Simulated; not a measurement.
# CH₆ClGeN: trial inputs and their diagnosis

Aim: try 3 inputs for CH₆ClGeN as typed, read how each ends, and find what has to change.

Program: an electronic-structure code, Gaussian basis. Level of theory: the settings change from run to run. These are calculated values, not measurements.

## (1) The molecule

The geometry comes from an earlier relaxation with PBE0-D4 in a triple-zeta def2 set; it is a stationary point, not always the lowest conformer.

SMILES `[CH3][GeH]([NH2])[Cl]`, 10 atoms, charge 0, spin multiplicity 1.

Atoms are counted from 1 here; the program's logs count them from 0.

Bond lengths: C1–Ge2 1.934 Å, C1–H5 1.091 Å, C1–H6 1.091 Å, C1–H7 1.090 Å, Ge2–N3 1.822 Å, Ge2–Cl4 2.185 Å, Ge2–H8 1.534 Å, N3–H9 1.011 Å, N3–H10 1.011 Å. Angles: Ge2–C1–H5 109.7°, Ge2–C1–H6 109.8°, Ge2–C1–H7 109.9°, H5–C1–H6 109.2°, H5–C1–H7 108.7°, H6–C1–H7 109.5°, C1–Ge2–N3 109.6°, C1–Ge2–Cl4 106.3°, C1–Ge2–H8 116.0°, N3–Ge2–Cl4 111.8°, N3–Ge2–H8 107.8°, Cl4–Ge2–H8 105.2°, Ge2–N3–H9 114.8°, Ge2–N3–H10 114.7°, H9–N3–H10 108.7°.

## (2) Attempt 1

File in.yaml:

```yaml
crystal:
  periodic: [false, false, false]
  atoms:
    - {symbol: C, position_ang: [-0.737010, 1.250482, -0.288553]}
    - {symbol: Ge, position_ang: [-0.061296, -0.560874, -0.348392]}
    - {symbol: N, position_ang: [1.507287, -0.659983, 0.573847]}
    - {symbol: Cl, position_ang: [-1.607669, -1.823162, 0.540475]}
    - {symbol: H, position_ang: [-0.899771, 1.547430, 0.748228]}
    - {symbol: H, position_ang: [-0.017523, 1.929536, -0.747941]}
    - {symbol: H, position_ang: [-1.685582, 1.311178, -0.821685]}
    - {symbol: H, position_ang: [0.178522, -1.143543, -1.746555]}
    - {symbol: H, position_ang: [1.948346, -1.569103, 0.564140]}
    - {symbol: H, position_ang: [1.457796, -0.333362, 1.529237]}
basis:
  gaussian: {orbitals: cc-pVTZ-PP}
total_charge: -1
magnetization: {spin_polarized: true, initial_magnetization: 1}
hamiltonian: {xc: {name: HSE06}}
accuracy: high
output: {forces: true}
```

The run is started by

```sh
> dft run in.yaml --threads 4 --pin off --events-out ev --progress --plain --max-ram 10444MiB
```

What it wrote:

```text
Functional definition: HSE06
  name "HSE06"
  cite "Heyd, Scuseria & Ernzerhof, J. Chem. Phys. 118, 8207 (2003) doi:10.1063/1.1564060"
  cite "Krukau, Vydrov, Izmaylov & Scuseria, J. Chem. Phys. 125, 224106 (2006) doi:10.1063/1.2404663"
  cite "Heyd & Scuseria, J. Chem. Phys. 120, 7274 (2004) doi:10.1063/1.1668634"
  cite "Ernzerhof & Perdew, J. Chem. Phys. 109, 3313 (1998) doi:10.1063/1.476928"
  cite "Perdew, Burke & Ernzerhof, Phys. Rev. Lett. 77, 3865 (1996) doi:10.1103/PhysRevLett.77.3865"
  parent pbe
  parameter a = 0.25
  parameter omega = 0.11/bohr
  # The whole range is PBE's own exchange, as in plane waves. The composition of these papers is wPBEh.
  exchange = pbe_x - a*pbe_x_sr(omega) + a*exact_x_sr(omega)
  correlation = pbe_c
Error: <dir> the basis set cc-pVTZ-PP has no functions for C
```

Wall time 0.1 s (4 threads of Arm Neoverse V1, shared host).

**Diagnosis.** Refused before any calculation. The basis set is misnamed or doesn't suit the job. It also asks for charge -1 and multiplicity 2, another species or state than the molecule above. Cure: name an orbital basis set that the library holds for every element here, and set charge and spin to those of the species named.

## (3) Attempt 2

File in.yaml:

```yaml
crystal:
  periodic: [false, false, false]
  atoms:
    - {symbol: C, position_ang: [-0.737010, 1.250482, -0.288553]}
    - {symbol: Ge, position_ang: [-0.061296, -0.560874, -0.348392]}
    - {symbol: N, position_ang: [-1.557669, -1.773162, 0.590475]}
    - {symbol: Cl, position_ang: [-1.607669, -1.823162, 0.540475]}
    - {symbol: H, position_ang: [-0.899771, 1.547430, 0.748228]}
    - {symbol: H, position_ang: [-0.017523, 1.929536, -0.747941]}
    - {symbol: H, position_ang: [-1.685582, 1.311178, -0.821685]}
    - {symbol: H, position_ang: [0.178522, -1.143543, -1.746555]}
    - {symbol: H, position_ang: [1.948346, -1.569103, 0.564140]}
    - {symbol: H, position_ang: [1.457796, -0.333362, 1.529237]}
basis:
  gaussian: {orbitals: "6-31G*"}
magnetization: {spin_polarized: true, initial_magnetization: 2}
hamiltonian: {xc: {name: BHLYP}, dispersion: d4}
```

Launched as before.

What it wrote:

```text
Functional definition: BHLYP
  name "BHLYP"
  cite "Becke, J. Chem. Phys. 98, 1372 (1993) doi:10.1063/1.464304"
  cite "Becke, Phys. Rev. A 38, 3098 (1988) doi:10.1103/PhysRevA.38.3098"
  cite "Lee, Yang & Parr, Phys. Rev. B 37, 785 (1988) doi:10.1103/PhysRevB.37.785"
  parameter a = 0.5
  exchange = (1 - a)*b88_x + a*exact_x
  correlation = lyp_c
949 factors; integrals over basis functions are off by at most 5.9e-4 eV
mean field evaluation 1: about -59896.1904 eV, gradient 5.7e1 eV
mean field evaluation 2: about -59898.0554 eV, gradient 3.3e1 eV
mean field evaluation 4: about -59902.6484 eV, gradient 1.7e0 eV
mean field evaluation 8: about -59903.6740 eV, gradient 4.6e-1 eV
mean field evaluation 16: about -59903.6840 eV, gradient 2.2e-2 eV
mean field evaluation 32: about -59903.6842 eV, gradient 2.3e-4 eV
a density is far from that of the atoms, so the factors are made again for it
1093 factors; integrals over basis functions are off by at most 2.9e-4 eV
mean field evaluation 64: about -59903.6853 eV, gradient 2.4e-5 eV
mean field -59903.68526634 eV, -2201.4198293618 hartree, gradient 2.4e-5 eV, S^2 2.167974; 0 other end points of the search recorded, 0 dependent functions left out
reference -59903.68544183 eV, -2201.4198358107 hartree; 35, 33 occupied and 61, 63 virtual orbitals, 1093 factors
Total energy: -59904.00855412 eV, -2201.4317099684 hartree
```

Run time: 10 s. Hardware: 4 threads of Arm Neoverse V1, shared host.

Diagnosis: The run converged, but a converged run isn't a right one. One atom was put on top of another. The shortest distance is 0.09 Å (N3–Cl4), against 1.01 Å in the relaxed molecule. It also asks for charge 0 and multiplicity 3, another species or state than the molecule above. Its energy is no property of the relaxed molecule. Fix: restore the atom's position, and set charge and spin to those of the species named.

## (4) Attempt 3

File in.yaml:

```yaml
crystal:
  periodic: [false, false, false]
  atoms:
    - {symbol: C, position_ang: [-0.737010, 1.250482, -0.288553]}
    - {symbol: Ge, position_ang: [-0.061296, -0.560874, -0.348392]}
    - {symbol: N, position_ang: [1.507287, -0.659983, 0.573847]}
    - {symbol: Cl, position_ang: [-1.607669, -1.823162, 0.540475]}
    - {symbol: H, position_ang: [-0.899771, 1.547430, 0.748228]}
    - {symbol: H, position_ang: [-0.017523, 1.929536, -0.747941]}
    - {symbol: H, position_ang: [-1.685582, 1.311178, -0.821685]}
    - {symbol: H, position_ang: [0.178522, -1.143543, -1.746555]}
    - {symbol: H, position_ang: [1.948346, -1.569103, 0.564140]}
    - {symbol: H, position_ang: [1.457796, -0.333362, 1.529237]}
basis:
  gaussian: {orbitals: aug-cc-pVTZ}
magnetization: {spin_polarized: true, initial_magnetization: 6}
hamiltonian: {xc: {name: SPW92}}
output: {forces: true}
```

Same command.

What it wrote:

```text
Functional definition: SPW92
  name "SPW92"
  cite "Dirac, Proc. Camb. Phil. Soc. 26, 376 (1930) doi:10.1017/S0305004100016108"
  cite "Slater, Phys. Rev. 81, 385 (1951) doi:10.1103/PhysRev.81.385"
  cite "Perdew & Wang, Phys. Rev. B 45, 13244 (1992) doi:10.1103/PhysRevB.45.13244"
  exchange = slater_x
  correlation = pw_c
1565 factors; their error is unknown
mean field evaluation 1: about -71450.5923 eV, gradient 9.1e1 eV
mean field evaluation 2: about -70490.5839 eV, gradient 3.6e2 eV
mean field evaluation 4: about -71466.1211 eV, gradient 6.2e1 eV
mean field evaluation 8: about -71500.5119 eV, gradient 8.0e0 eV
mean field evaluation 16: about -71500.9504 eV, gradient 2.3e-1 eV
mean field evaluation 32: about -71500.9506 eV, gradient 2.2e-5 eV
mean field evaluation 64: about -71500.9009 eV, gradient 2.2e-1 eV
mean field evaluation 96: about -71499.3774 eV, gradient 9.5e-1 eV
mean field -71500.95058841 eV, -2627.6114690390 hartree, gradient 6.4e-6 eV, S^2 12.004441; 10 other end points of the search recorded, 0 dependent functions left out
the calculation of the forces begins
reference -71500.95063571 eV, -2627.6114707772 hartree; 37, 31 occupied and 302, 308 virtual orbitals, 1565 factors
Total energy: -71500.95063571 eV, -2627.6114707772 hartree
Atom 0 at    -0.737010     1.250482    -0.288553 Å, force    -1.500738     4.006900    -0.138538 eV/Å
Atom 1 at    -0.061296    -0.560874    -0.348392 Å, force     0.252229     0.544450    -1.842609 eV/Å
Atom 2 at     1.507287    -0.659983     0.573847 Å, force     1.790247     0.259614     0.488325 eV/Å
Atom 3 at    -1.607669    -1.823162     0.540475 Å, force    -3.503393    -2.632861     1.861201 eV/Å
Atom 4 at    -0.899771     1.547430     0.748228 Å, force     0.051750    -0.120521     1.294572 eV/Å
Atom 5 at    -0.017523     1.929536    -0.747941 Å, force     0.820301    -0.086029    -0.362289 eV/Å
Atom 6 at    -1.685582     1.311178    -0.821685 Å, force    -0.451808    -0.468551    -0.407361 eV/Å
Atom 7 at     0.178522    -1.143543    -1.746555 Å, force     0.853379    -1.132073    -2.393019 eV/Å
Atom 8 at     1.948346    -1.569103     0.564140 Å, force     1.476233    -1.833113    -0.620723 eV/Å
Atom 9 at     1.457796    -0.333362     1.529237 Å, force     0.211801     1.462184     2.120441 eV/Å
Dipole moment:    -0.366231    -0.187901    -0.010899 e Å
```

Run time: 39 s. Hardware: 4 threads of Arm Neoverse V1, shared host; peak memory 2 GiB.

Diagnosis: It ended without an error, which proves nothing about the input. The spin is set far too high for this molecule. It asks for 6 unpaired electrons; the ground state has 0. Its energy belongs to an excited spin state, not the ground state. To mend it, set initial_magnetization back to that of the ground state.

## (5) How the tries ended

| attempt | level | ended | cause | time |
| --- | --- | --- | --- | --- |
| 1 | HSE06/cc-pVTZ-PP | refused | the basis set is misnamed or doesn't suit the job | 0.1 s |
| 2 | BHLYP/6-31G* | converged | one atom was put on top of another | 10 s |
| 3 | SPW92/aug-cc-pVTZ | converged | the spin is set far too high for this molecule | 39 s |

In words: 1 refused, 2 converged. A refusal costs next to no computing time. The dangerous case is the input that converges on a wrong geometry, charge, spin, basis or grid: often only a look at the input shows it.
